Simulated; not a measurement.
# An interface of Nb on Al, part 2 of 2

The task, for Al: strain Nb to the base's plane, then build the interface, and read its line-up and energy.

DFT PBE, scalar-relativistic, plane waves, PAW. The steps go on from the part before.

**7. The interface relaxed**

File input.yaml:

```yaml
crystal:
  lattice:
    - [2.857151384, 0.0, 0.0]
    - [-1.428575692, 2.474365681, 0.0]
    - [14.2486323361, 8.2264517149, 19.3604786394]
  atoms:
    - { symbol: Al, position: [0.4949420405, 0.2474710203, 0.0258258078] }
    - { symbol: Al, position: [0.3603916297, 0.1801958149, 0.1463215032] }
    - { symbol: Al, position: [0.2258412189, 0.1129206095, 0.2668171985] }
    - { symbol: Al, position: [0.0912908081, 0.0456454041, 0.3873128939] }
    - { symbol: Nb, position: [0.0912908081, 0.0456454041, 0.5123128939] }
    - { symbol: Nb, position: [0.2258412189, 0.1129206095, 0.6418171985] }
    - { symbol: Nb, position: [0.3603916297, 0.1801958149, 0.7713215032] }
    - { symbol: Nb, position: [0.4949420405, 0.2474710203, 0.9008258078] }
basis:
  ecutwfc: 420
kpoints:
  mp_grid: { grid: [12, 12, 2] }
hamiltonian:
  xc: pbe
scf:
  occupations: { method: gaussian, width: 0.1 }
output:
  forces: true
  stress: true
  eigenvalues: true
  populations: true
  write_density: true
  write_potential: true
  elf: true
  volumetric_format: npy
relax:
  adjacent_minimum: "off"
  f_tol: 0.02
  max_steps: 70
  cell: { fix: [a, b, gamma], stress_tol: 0.15 }
```

Command:

```
> dft run input.yaml --threads 1 --pin off --max-ram 2560MiB --backend cpu --events-out ev --progress --plain --runs-dir out
```

Log:

```text
Warning: RAYON_NUM_THREADS=1 ignored (pool sized by the plan → 1); use --threads N
Engine: dft, x86_64-unknown-linux-gnu
Pseudopotentials: kind: paw
Pseudopotential: Al, paw, valence charge 3, recommended cutoff 420 eV (normal), Al.paw
Pseudopotential: Nb, paw, valence charge 13, recommended cutoff 420 eV (normal), Nb.paw
Functional definition: PBE
  parameter kappa = 0.804
  parameter beta = 0.06672455060314922
  exchange = pbe_x(kappa = kappa, mu = beta*pi^2/3)
  correlation = pbe_c(beta = beta)
Crystal: 8 atoms, lattice volume = 136.872 Å³
Basis set: ecut = 420 eV, 2695 PW (Γ), exchange–correlation on 40×40×360 points (8 copies of the dense FFT grid, shifted against one another)
Bands: 40, of which v1, the nominal top of the filled ones, is band 32 counted from 1 (31 counted from 0)
Symmetry: 4 space group operations
Space group: C2/m (ITA 12), of the structure as read, at distance tolerance 5.2e-5 Å
k-points: 86 of 288
Non-local potential: Al, projectors of the file, l = 0: 2, l = 1: 2, l = 2: 1
Non-local potential: Nb, projectors of the file, l = 0: 3, l = 1: 2, l = 2: 2, l = 3: 1
PAW form: soft (Blöchl's): semilocal exchange-correlation on the pseudo side does not see the compensation charge
PAW one-centre angular grid: Al, 110 points (default); XC on 64 Gauss nodes
PAW one-centre angular grid: Nb, 590 points (default); XC on 64 Gauss nodes
Initial density: superposition of atomic densities (neutral atoms: chi_scale 0, normalization atom), corrected by the library's trained network
Initial wavefunctions: pseudopotential atomic-orbital guess
Functional: x = pbe(κ = 0.804, μ = 0.2195149727645171), c = pbe(β = 0.06672455060314922)
SCF iter   1: F=—  HF=-20358.849974 eV  |F-HF|=—  |Δ(HF+E_count)|=         —  Δρ=1.06e-2  dr2=9.37e0  ethr=1.77e-3  ⟨swp⟩=6.3  Hψ=13932  notcnv=0
preconditioner: auto → Kerker (q_TF=auto, 2.404 Å⁻¹)  [metal: Δε(μ)=0.008 eV  Ē_g=4.376 eV  σ=0.100 eV  W_gap=0.04  n_scr=14 (ndim 8)  ℏωp=18.0 eV  f_vac=0.000  D(μ)=6.01/eV (n_scr^D=64)]
SCF iter   2: F=—  HF=-20358.750529 eV  |F-HF|=—  |Δ(HF+E_count)|=   9.94e-2  Δρ=5.83e-3  dr2=3.19e0  ethr=1.77e-3  ⟨swp⟩=1.0  Hψ=4128  notcnv=0  defer=1
SCF iter   3: F=—  HF=-20358.694769 eV  |F-HF|=—  |Δ(HF+E_count)|=   5.58e-2  Δρ=1.01e-3  dr2=4.69e-2  ethr=1.77e-3  ⟨swp⟩=1.1  Hψ=3305  notcnv=0  defer=1
SCF iter   4: F=—  HF=-20358.693284 eV  |F-HF|=—  |Δ(HF+E_count)|=   1.49e-3  Δρ=2.47e-4  dr2=2.46e-4  ethr=7.33e-5  ⟨swp⟩=1.1  Hψ=4139  notcnv=0  defer=69
SCF iter   5: F=—  HF=-20358.693289 eV  |F-HF|=—  |Δ(HF+E_count)|=   4.93e-6  Δρ=7.20e-5  dr2=1.65e-5  ethr=3.85e-7  ⟨swp⟩=1.9  Hψ=3717  notcnv=0  defer=69
SCF iter   6: F=—  HF=-20358.693363 eV  |F-HF|=—  |Δ(HF+E_count)|=   7.43e-5  Δρ=1.33e-5  dr2=2.41e-7  ethr=2.58e-8  ⟨swp⟩=1.2  Hψ=3328  notcnv=0  defer=69
SCF iter   7: F=-20358.693363 eV  HF=-20358.693363 eV  |F-HF|=1.87e-8  |Δ(HF+E_count)|=   2.99e-8  Δρ=2.11e-6  dr2=2.23e-8  ethr=1.56e-10  ⟨swp⟩=13.5  Hψ=22315  notcnv=0
SCF 1 converged in 7 iterations: F = -20358.693363 eV  dr2 = 2.23e-8
relax step   1: F+E_penalty+E_count = -20358.69336303 eV  Δ(F+E_penalty+E_count) = +0.000e0 eV  max|allowed force component| = 2.101e-1 eV/Å  Δτ_max = 0.0000 Å  P = +4.269 GPa  Ω = 136.872 Å³  fix = [a, b, gamma]  reactions: a +4.395, b +8.873 GPa; gamma +2.585 GPa/rad  (7 SCF iters, dr2 threshold 1.00e-7 eV, accepted)
Crystal: 8 atoms, lattice volume = 135.868 Å³
Basis set: ecut = 420 eV, 2661 PW (Γ), exchange–correlation on 40×40×360 points (8 copies of the dense FFT grid, shifted against one another)
Initial density: handed on by an earlier stage of this run
Initial wavefunctions: those handed on with the density
iter 1 solved again at ethr=9.07e-4 eV; its pass at ethr=3.10e-3 eV (dr2=5.81e-1 eV) is discarded
SCF iter   1: F=—  HF=-20358.853734 eV  |F-HF|=—  |Δ(HF+E_count)|=         —  Δρ=1.62e-2  dr2=5.92e-1  ethr=9.07e-4  ⟨swp⟩=1.0  Hψ=19179  notcnv=0
preconditioner: auto → Kerker (q_TF=auto, 2.407 Å⁻¹)  [metal: Δε(μ)=0.004 eV  Ē_g=4.426 eV  σ=0.100 eV  W_gap=0.02  n_scr=14 (ndim 8)  ℏωp=18.0 eV  f_vac=0.000  D(μ)=6.42/eV (n_scr^D=70)]
SCF iter   2: F=—  HF=-20358.810019 eV  |F-HF|=—  |Δ(HF+E_count)|=   4.37e-2  Δρ=9.71e-3  dr2=1.84e-1  ethr=9.07e-4  ⟨swp⟩=1.0  Hψ=3440  notcnv=0
SCF iter   3: F=—  HF=-20358.786664 eV  |F-HF|=—  |Δ(HF+E_count)|=   2.34e-2  Δρ=1.06e-3  dr2=2.62e-3  ethr=2.88e-4  ⟨swp⟩=2.4  Hψ=5254  notcnv=0
SCF iter   4: F=—  HF=-20358.786595 eV  |F-HF|=—  |Δ(HF+E_count)|=   6.93e-5  Δρ=1.50e-4  dr2=5.88e-5  ethr=4.09e-6  ⟨swp⟩=1.9  Hψ=4685  notcnv=0
SCF iter   5: F=—  HF=-20358.786672 eV  |F-HF|=—  |Δ(HF+E_count)|=   7.70e-5  Δρ=2.90e-5  dr2=2.59e-6  ethr=9.18e-8  ⟨swp⟩=1.6  Hψ=3858  notcnv=0
SCF iter   6: F=-20358.786672 eV  HF=-20358.786672 eV  |F-HF|=2.52e-8  |Δ(HF+E_count)|=   9.25e-8  Δρ=6.19e-6  dr2=5.68e-8  ethr=1.25e-9  ⟨swp⟩=10.9  Hψ=23744  notcnv=0
SCF 2 converged in 6 iterations: F = -20358.786672 eV  dr2 = 5.68e-8
relax step   2: F+E_penalty+E_count = -20358.78667209 eV  Δ(F+E_penalty+E_count) = -9.331e-2 eV  max|allowed force component| = 2.718e-1 eV/Å  Δτ_max = 0.1915 Å  P = +5.401 GPa  Ω = 135.868 Å³  energy of the carried Pulay correction = +3.209e-4 eV  fix = [a, b, gamma]  reactions: a +6.179, b +8.820 GPa; gamma +1.525 GPa/rad  (6 SCF iters, dr2 threshold 8.00e-7 eV, accepted)
Crystal: 8 atoms, lattice volume = 136.393 Å³
Basis set: ecut = 420 eV, 2671 PW (Γ), exchange–correlation on 40×40×360 points (8 copies of the dense FFT grid, shifted against one another)
iter 1 solved again at ethr=6.86e-4 eV; its pass at ethr=3.10e-3 eV (dr2=4.39e-1 eV) is discarded
SCF iter   1: F=—  HF=-20358.811177 eV  |F-HF|=—  |Δ(HF+E_count)|=         —  Δρ=6.13e-3  dr2=4.31e-1  ethr=6.86e-4  ⟨swp⟩=1.0  Hψ=16769  notcnv=0
preconditioner: auto → Kerker (q_TF=auto, 2.405 Å⁻¹)  [metal: Δε(μ)=0.015 eV  Ē_g=4.413 eV  σ=0.100 eV  W_gap=0.08  n_scr=14 (ndim 8)  ℏωp=18.0 eV  f_vac=0.000  D(μ)=6.10/eV (n_scr^D=64)]
SCF iter   2: F=—  HF=-20358.799613 eV  |F-HF|=—  |Δ(HF+E_count)|=   1.16e-2  Δρ=3.44e-3  dr2=1.19e-1  ethr=6.74e-4  ⟨swp⟩=1.0  Hψ=3440  notcnv=0
SCF iter   3: F=—  HF=-20358.794165 eV  |F-HF|=—  |Δ(HF+E_count)|=   5.45e-3  Δρ=4.74e-4  dr2=8.26e-4  ethr=1.86e-4  ⟨swp⟩=1.0  Hψ=3441  notcnv=0
SCF iter   4: F=—  HF=-20358.794089 eV  |F-HF|=—  |Δ(HF+E_count)|=   7.53e-5  Δρ=8.58e-5  dr2=9.75e-6  ethr=1.29e-6  ⟨swp⟩=2.0  Hψ=4418  notcnv=0
SCF iter   5: F=—  HF=-20358.794183 eV  |F-HF|=—  |Δ(HF+E_count)|=   9.38e-5  Δρ=1.62e-5  dr2=3.87e-7  ethr=1.52e-8  ⟨swp⟩=2.2  Hψ=5035  notcnv=0
SCF iter   6: F=-20358.794183 eV  HF=-20358.794183 eV  |F-HF|=4.77e-9  |Δ(HF+E_count)|=   8.63e-8  Δρ=3.32e-6  dr2=1.29e-8  ethr=6.05e-10  ⟨swp⟩=7.8  Hψ=23031  notcnv=0
SCF 3 converged in 6 iterations: F = -20358.794183 eV  dr2 = 1.29e-8
relax step   3: F+E_penalty+E_count = -20358.79418304 eV  Δ(F+E_penalty+E_count) = -7.511e-3 eV  max|allowed force component| = 2.101e-1 eV/Å  Δτ_max = 0.0638 Å  P = +5.120 GPa  Ω = 136.393 Å³  energy of the carried Pulay correction = +1.527e-4 eV  fix = [a, b, gamma]  reactions: a +6.027, b +8.938 GPa; gamma +1.681 GPa/rad  (6 SCF iters, dr2 threshold 8.00e-7 eV, accepted)
[... 12 lines left out ...]
relax step   4: F+E_penalty+E_count = -20358.80211030 eV  Δ(F+E_penalty+E_count) = -7.927e-3 eV  max|allowed force component| = 4.142e-2 eV/Å  Δτ_max = 0.0380 Å  P = +4.688 GPa  Ω = 136.426 Å³  energy of the carried Pulay correction = +1.421e-4 eV  fix = [a, b, gamma]  reactions: a +5.624, b +8.479 GPa; gamma +1.648 GPa/rad  (6 SCF iters, dr2 threshold 8.00e-7 eV, accepted)
[... 12 lines left out ...]
relax step   5: F+E_penalty+E_count = -20358.80250520 eV  Δ(F+E_penalty+E_count) = -3.949e-4 eV  max|allowed force component| = 2.735e-3 eV/Å  Δτ_max = 0.0085 Å  P = +4.708 GPa  Ω = 136.452 Å³  energy of the carried Pulay correction = +1.340e-4 eV  fix = [a, b, gamma]  reactions: a +5.652, b +8.467 GPa; gamma +1.625 GPa/rad  (6 SCF iters, dr2 threshold 1.07e-7 eV, accepted)
Initial wavefunctions: pseudopotential atomic-orbital guess (no wavefunctions were taken with the density)
iter 1 solved again at ethr=5.96e-7 eV; its pass at ethr=3.10e-3 eV (dr2=3.81e-4 eV) is discarded
SCF iter   1: F=—  HF=-20358.802440 eV  |F-HF|=—  |Δ(HF+E_count)|=         —  Δρ=3.51e-5  dr2=1.58e-7  ethr=5.96e-7  ⟨swp⟩=2.9  Hψ=21814  notcnv=0
eigensolver tolerance schedule: the retry pair's looser diagonalisation over-reported the residual by 2418.87 of it (diagonalisation noise at 0.87 of the residual, at the tolerance the schedule requests for it); recorded, not acted on — ethr = c·dr2/N_el stays at c = 1.0e-1
preconditioner: auto → Kerker (q_TF=auto, 2.405 Å⁻¹)  [metal: Δε(μ)=0.003 eV  Ē_g=4.412 eV  σ=0.100 eV  W_gap=0.01  n_scr=14 (ndim 8)  ℏωp=18.0 eV  f_vac=0.000  D(μ)=6.13/eV (n_scr^D=64)]
SCF iter   2: F=—  HF=-20358.802524 eV  |F-HF|=—  |Δ(HF+E_count)|=   8.42e-5  Δρ=1.81e-5  dr2=3.64e-8  ethr=2.46e-10  ⟨swp⟩=2.2  Hψ=5172  notcnv=0
SCF iter   3: F=—  HF=-20358.802524 eV  |F-HF|=—  |Δ(HF+E_count)|=   4.14e-7  Δρ=1.44e-6  dr2=1.12e-9  ethr=5.68e-11  ⟨swp⟩=2.2  Hψ=5716  notcnv=0
iter 4 did not close the SCF: its close was put off for the readings that it lacked (scf_convergence_deferred on its scf_iter line)
SCF iter   4: F=-20358.802524 eV  HF=-20358.802524 eV  |F-HF|=1.53e-10  |Δ(HF+E_count)|=   2.04e-9  Δρ=2.05e-7  dr2=1.87e-10  ethr=1.74e-12  ⟨swp⟩=1.5  Hψ=4594  notcnv=0
iter 5 did not close the SCF: its close was put off for the readings that it lacked (scf_convergence_deferred on its scf_iter line)
SCF iter   5: F=-20358.802524 eV  HF=-20358.802524 eV  |F-HF|=2.18e-11  |Δ(HF+E_count)|=  1.09e-11  Δρ=3.32e-8  dr2=2.34e-11  ethr=1.00e-12  ⟨swp⟩=1.0  Hψ=3440  notcnv=0
iter 6 did not close the SCF: its close was put off for the readings that it lacked (scf_convergence_deferred on its scf_iter line)
SCF iter   6: F=-20358.802524 eV  HF=-20358.802524 eV  |F-HF|=1.09e-11  |Δ(HF+E_count)|=  3.64e-12  Δρ=8.76e-9  dr2=2.42e-12  ethr=1.00e-12  ⟨swp⟩=1.0  Hψ=3440  notcnv=0
iter 7 did not close the SCF: its close was put off for the readings that it lacked (scf_convergence_deferred on its scf_iter line)
SCF iter   7: F=-20358.802524 eV  HF=-20358.802524 eV  |F-HF|=1.09e-11  |Δ(HF+E_count)|=  3.64e-12  Δρ=3.02e-9  dr2=1.97e-13  ethr=1.00e-12  ⟨swp⟩=1.0  Hψ=3440  notcnv=0
SCF iter   8: F=-20358.802524 eV  HF=-20358.802524 eV  |F-HF|=3.64e-12  |Δ(HF+E_count)|=  1.09e-11  Δρ=7.55e-10  dr2=1.15e-14  ethr=1.00e-12  ⟨swp⟩=2.1  Hψ=8693  notcnv=0
SCF 6 converged in 8 iterations: F = -20358.802524 eV  dr2 = 1.15e-14
relax step   6: F+E_penalty+E_count = -20358.80252430 eV  Δ(F+E_penalty+E_count) = -1.911e-5 eV  max|allowed force component| = 2.748e-3 eV/Å  Δτ_max = 0.0000 Å  P = +4.709 GPa  Ω = 136.452 Å³  fix = [a, b, gamma]  reactions: a +5.654, b +8.468 GPa; gamma +1.625 GPa/rad  stress off target by 1.47e-2 GPa on what of the cell is left free  SCF on the basis re-selected at this cell (its energy is not comparable with the rows above)  (8 SCF iters)
basis re-selected at this cell: Δ(F+E_penalty+E_count) = -1.911e-5 eV, ΔP = +0.000 GPa vs the last step (what re-selecting the basis moved, of the pressure what is left beyond the Pulay correction that the steps carried, after the strain that the cell walked since its last selection, with what the two solves' SCF thresholds leave and, on support functions, any second-order correction that the steps lacked; it is no measure of the basis error at this ecutwfc). This SCF's stress stands 1.47e-2 GPa from its target on what of the cell is left free (relax.cell.stress_tol is 1.50e-1 GPa) and its largest allowed force component is 2.75e-3 eV/Å (relax.f_tol is 2.00e-2 eV/Å): within both
SCF converged after 8 iterations
Free energy (F): -20358.802524 eV
Harris-Foulkes:  -20358.802524 eV  (|F-HF|=3.64e-12)
Internal energy: -20358.771891 eV  (E = F + TS)
E sigma→0 (E₀):  -20358.787208 eV
Entropy (-TS):   -0.030633 eV (-3.829 meV/atom)
Fermi energy:    13.313652 eV
--- Per-component energies (eV) ---
  E_band       = -408.549227
  E_kinetic    = 1676.700916
  E_local      = -18120.519845  (includes V_loc(G=0)·N_el)
  E_nonlocal   = 521.289024
  E_hartree    = 8465.458283
  E_xc         = -863.575520
  E_vxc        = -970.929326  (∫ρ·V_xc dr)
  E_paw        = -14163.522668  (= ΣΔE_a)
  E_vpaw       = -446.006594  (= ΣTr[D̂ρ^β])
  E_aug_tail   = 0.000015  (compensation charges beyond the density's cutoff)
  E_ewald      = 2125.397905
  E_smearing   = -0.030633  (= −TS)
  E_closure    = -0.000000  (closes the sum)
  Σ components = -20358.802524   (vs F -20358.802524, Δ=0.00e0)
--- Forces (eV/Å), atoms counted from 1 ---
  atom   1  Al     0.00239719     0.00138402     0.00117124
  atom   2  Al    -0.00036234    -0.00020920    -0.00056604
  atom   3  Al     0.00036234     0.00020920     0.00056604
  atom   4  Al    -0.00239719    -0.00138402    -0.00117124
  atom   5  Nb     0.00264549     0.00152737    -0.00162182
  atom   6  Nb    -0.00100568    -0.00058063     0.00274803
  atom   7  Nb     0.00100568     0.00058063    -0.00274803
  atom   8  Nb    -0.00264549    -0.00152737     0.00162182
  max |Σ_I F_I| component: 4.34e-19 eV/Å
--- Stress (GPa, compression-positive) ---
        5.298265      -3.052406      -0.040411
       -3.052406       8.822880      -0.023332
       -0.040411      -0.023332       0.005030
  P = ⅓ Tr σ = 4.7087 GPa (47.087 kbar)
--- Band table (eV; the first three rows and the last of 86) ---
  k-point 0: bands = ["-41.3083", "-41.2637", "-41.2003", "-41.1410", "-17.9064", "-17.6133", "-17.2025", "-16.8199", "-16.6935", "-16.6210", "-16.5973", "-16.5738", "-16.5493", "-16.5409", "-16.5329", "-16.4823", "2.6346", "3.5628", "4.8897", "6.6602", "7.5021", "8.7679", "8.9042", "9.4958", "10.3073", "12.0620", "12.2902", "12.8628", "13.3775", "13.4724", "13.7517", "13.8448", "14.0455", "14.0652", "14.1108", "14.1878", "14.4354", "15.0719", "15.9673", "15.9967"]
  k-point 1: bands = ["-41.3083", "-41.2637", "-41.2003", "-41.1410", "-17.9064", "-17.6133", "-17.2025", "-16.8199", "-16.6935", "-16.6210", "-16.5973", "-16.5738", "-16.5493", "-16.5409", "-16.5329", "-16.4823", "2.6348", "3.5615", "4.8970", "6.5853", "7.8371", "8.1597", "9.3010", "9.4863", "10.2839", "12.0570", "12.4411", "12.4945", "13.4724", "13.6711", "13.7517", "13.8350", "14.0469", "14.0739", "14.1108", "14.1272", "14.4354", "15.0719", "15.9473", "15.9673"]
  k-point 2: bands = ["-41.2916", "-41.2487", "-41.1872", "-41.1296", "-17.8769", "-17.5984", "-17.2069", "-16.8383", "-16.7684", "-16.6942", "-16.6472", "-16.6359", "-16.5810", "-16.5794", "-16.5677", "-16.5486", "2.8019", "3.7278", "5.0592", "6.8006", "7.8808", "8.6300", "9.4290", "9.7602", "10.4599", "12.1044", "12.2841", "12.6138", "13.2079", "13.3068", "13.5559", "13.7231", "14.0502", "14.1709", "14.1943", "14.2980", "14.4182", "14.8451", "15.6279", "16.1399"]
  k-point 85: bands = ["-41.0827", "-41.0460", "-40.9917", "-40.9400", "-18.0149", "-17.9351", "-17.8418", "-17.7670", "-17.5944", "-17.3541", "-17.0143", "-17.0115", "-16.9322", "-16.8439", "-16.7783", "-16.6975", "8.4353", "8.4799", "8.8727", "9.0272", "9.4549", "9.5519", "9.6321", "9.8200", "9.8512", "10.2374", "10.6481", "11.3243", "11.3752", "12.5648", "13.3178", "13.7758", "13.8569", "14.0279", "14.1286", "14.6887", "15.3788", "15.9444", "16.0497", "16.6687"]
--- Relaxed structure (5 steps of the walk, 5 accepted, 1 SCFs on fresh bases) ---
  F+E_penalty+E_count = -20358.80252430 eV   max|allowed force component| = 2.748e-3 eV/Å   (the final SCF, on the basis selected at the relaxed cell)
  cell:  # Å, volume = 136.4516 Å³
    - [2.856853263185543, -0.00017212013162367997, -0.04127267969574854]
    - [-1.4285756919991912, 2.4743656810004673, -4.784064073303541e-12]
    - [13.966980271748406, 8.063839819696941, 19.034707102117803]
  atoms:
    - { symbol: Al, position: [0.44795556127328257, 0.22397778068664131, 0.023746557309710595] }
    - { symbol: Al, position: [0.34527571708390614, 0.17263785859195308, 0.1464003655730212] }
    - { symbol: Al, position: [0.2409571315160941, 0.12047856580804728, 0.2667383361269789] }
    - { symbol: Al, position: [0.13827728732671707, 0.0691386437133592, 0.3893921443902896] }
    - { symbol: Nb, position: [0.026516771635779257, 0.013258385867888967, 0.5116843579546038] }
    - { symbol: Nb, position: [0.20630037167775317, 0.10315018588887748, 0.6416648445878376] }
    - { symbol: Nb, position: [0.37993247692224763, 0.18996623851112382, 0.7714738571121628] }
    - { symbol: Nb, position: [0.5597160769642215, 0.2798580385321112, 0.9014543437453962] }
--- Löwdin populations: 8 sites ---
  site symbol       q [e]
     0     Al      3.0088
     1     Al      2.9610
     2     Al      2.9610
     3     Al      3.0088
     4     Nb     12.9169
     5     Nb     12.9404
     6     Nb     12.9404
     7     Nb     12.9169
  spilling = 0.005403 (of n_electrons = 64.000000)
```

Run time: 2 min. Hardware: 1 thread of Oxide Virtual Turin-like (Zen 5), shared host; peak memory 0.69 GiB.

The steps of the relaxation:

| step | energy from step 1 (eV/cell) | largest force component (eV/Å) | pressure (GPa) | volume (Å³) |
| --- | --- | --- | --- | --- |
| 1 | 0.0000 | 0.2101 | 4.27 | 136.87 |
| 2 | -0.0933 | 0.2718 | 5.40 | 135.87 |
| 3 | -0.1008 | 0.2101 | 5.12 | 136.39 |
| 4 | -0.1087 | 0.0414 | 4.69 | 136.43 |
| 5 | -0.1091 | 0.0027 | 4.71 | 136.45 |
| 6 | -0.1092 | 0.0027 | 4.71 | 136.45 |

Step 1 is the start. Step 6 repeats the geometry before it on a plane-wave basis chosen anew for that cell, so its energy need not be comparable with the rows above.

|  | before | after | change |
| --- | --- | --- | --- |
| a (Å) | 2.857 | 2.857 | 0.0 % |
| b (Å) | 2.857 | 2.857 | 0.0 % |
| c (Å) | 25.407 | 24.948 | -1.8 % |
| β (°) | 55.89 | 56.72 | +1.5 % |
| volume (Å³/atom) | 17.11 | 17.06 | -0.3 % |
| shortest distance (Å) | 2.841 | 2.846 | +0.2 % |
| space group (0.01 Å) | C2/m | C2/m | same |

Forces and stress were held to the start's 4 operations: a distortion of lower symmetry was not tested.

Plane-averaged electrostatic potential energy of an electron across the stack, counted from the Fermi level:

(z (Å), V (eV)): (0.00, -6.01), (0.43, -7.15), (0.86, -6.64), (1.07, -5.01), (1.50, -0.56), (1.93, -1.67), (2.36, -6.32), (2.79, -7.32), (3.22, -6.68), (3.43, -5.10), (3.86, -0.75), (4.29, -2.11), (4.72, -6.49), (5.15, -7.32), (5.36, -7.20), (5.79, -4.73), (6.22, -0.45), (6.65, -1.96), (7.08, -6.45), (7.51, -7.17), (7.72, -6.94), (8.15, -4.47), (8.58, -0.73), (9.01, -4.34), (9.44, -16.51), (9.65, -21.78), (10.08, -22.11), (10.51, -10.37), (10.94, -1.18), (11.37, -1.61), (11.58, -5.50), (12.01, -18.38), (12.44, -23.93), (12.87, -15.20), (13.30, -3.26), (13.73, -0.61), (13.94, -2.60), (14.37, -13.97), (14.80, -23.68), (15.23, -19.42), (15.66, -6.50), (15.87, -2.10), (16.30, -0.87), (16.73, -9.16), (17.16, -21.40), (17.59, -22.43), (18.01, -11.10), (18.23, -5.18), (18.66, -0.70), (19.09, -4.03)

Site by site:

| atom | Löwdin electrons |
| --- | --- |
| Al1 | 3.01 |
| Al2 | 2.96 |
| Al3 | 2.96 |
| Al4 | 3.01 |
| Nb5 | 12.92 |
| Nb6 | 12.94 |
| Nb7 | 12.94 |
| Nb8 | 12.92 |

The Löwdin counts miss 0.35 of the 64 electrons, which the atomic orbitals do not span, so they are no charges.

The maps below are laid out on this run's own conventional cell (a, b, c = 4.949, 2.857, 19.325 Å).

Density in a lattice plane of the grid's cell (edges 4.95 and 19.33 Å, at 0.000 of the third edge), which holds Al and Nb.

Values in e/Å³, 12 rows by 6 columns:
```
5.09 1.72 0.26 0.27 0.28 0.81
0.31 0.21 0.21 0.38 0.22 0.21
0.28 0.25 1.08 5.04 0.77 0.25
4.35 0.51 0.25 0.28 0.24 1.22
0.44 0.20 0.22 0.28 0.20 0.26
0.28 0.29 3.27 5.15 0.50 0.28
0.18 0.16 0.20 0.21 0.19 0.16
0.19 0.19 0.13 0.13 0.20 0.20
0.10 0.12 0.21 0.20 0.17 0.19
0.20 0.21 0.11 0.15 0.17 0.18
0.12 0.14 0.20 0.19 0.20 0.19
0.20 0.20 0.16 0.20 0.11 0.21
```
Columns run along the first of these edges and rows up along the second, over one cell in 6 and 12 even steps from the bottom left corner. Atoms in the plane (fractional): Al at (0.70, 0.02), Al at (0.39, 0.15), Al at (0.08, 0.27), Al at (0.76, 0.39), Nb at (0.45, 0.51), Nb at (0.97, 0.64), Nb at (0.50, 0.77), Nb at (0.02, 0.90).

ELF in the same plane.

Ten even steps from '0' (0.04) to '9' (0.79):
```
515482
085256
416561
462936
355845
235452
345258
716552
653816
359635
541279
657800
764466
444477
008766
778723
771077
247876
566704
774605
```
Columns run along the first of these edges and rows up along the second, over one cell in 6 and 20 even steps from the bottom left corner. Atoms in the plane (fractional): Al at (0.70, 0.02), Al at (0.39, 0.15), Al at (0.08, 0.27), Al at (0.76, 0.39), Nb at (0.45, 0.51), Nb at (0.97, 0.64), Nb at (0.50, 0.77), Nb at (0.02, 0.90).

Both are smooth fields of the valence electrons: close to the nuclei they are not physical.

Outside the cores ELF peaks at 0.79 beside Al, off the lines to its neighbours, 1.0 Å from Al; 0.66 on the Al–Al line, 1.1 Å from Al; 0.54 between the atoms, 1.8 Å from Nb.

The plane's vectors are held, so a pressure remains.

**8. Line-up and energies**

| quantity | value |
| --- | --- |
| distance across the interface (one of the two) | 2.36 Å |
| slope of the mean potential in base and film | 0.000, 0.000 eV/Å |

**9. Results**

This closing draws on all 2 parts.

```
                                quantity                                                                             value
strain of the film in the plane (xx, yy)                                                                    -4.2 %, -4.2 %
               strain energy of the film  -150 meV/atom (negative: the film found a lower structure, or the meshes differ)
```

**Reading.** Strained to the base's plane, the film's bulk left its structure, so no offsets or interface energies are read from this stack.
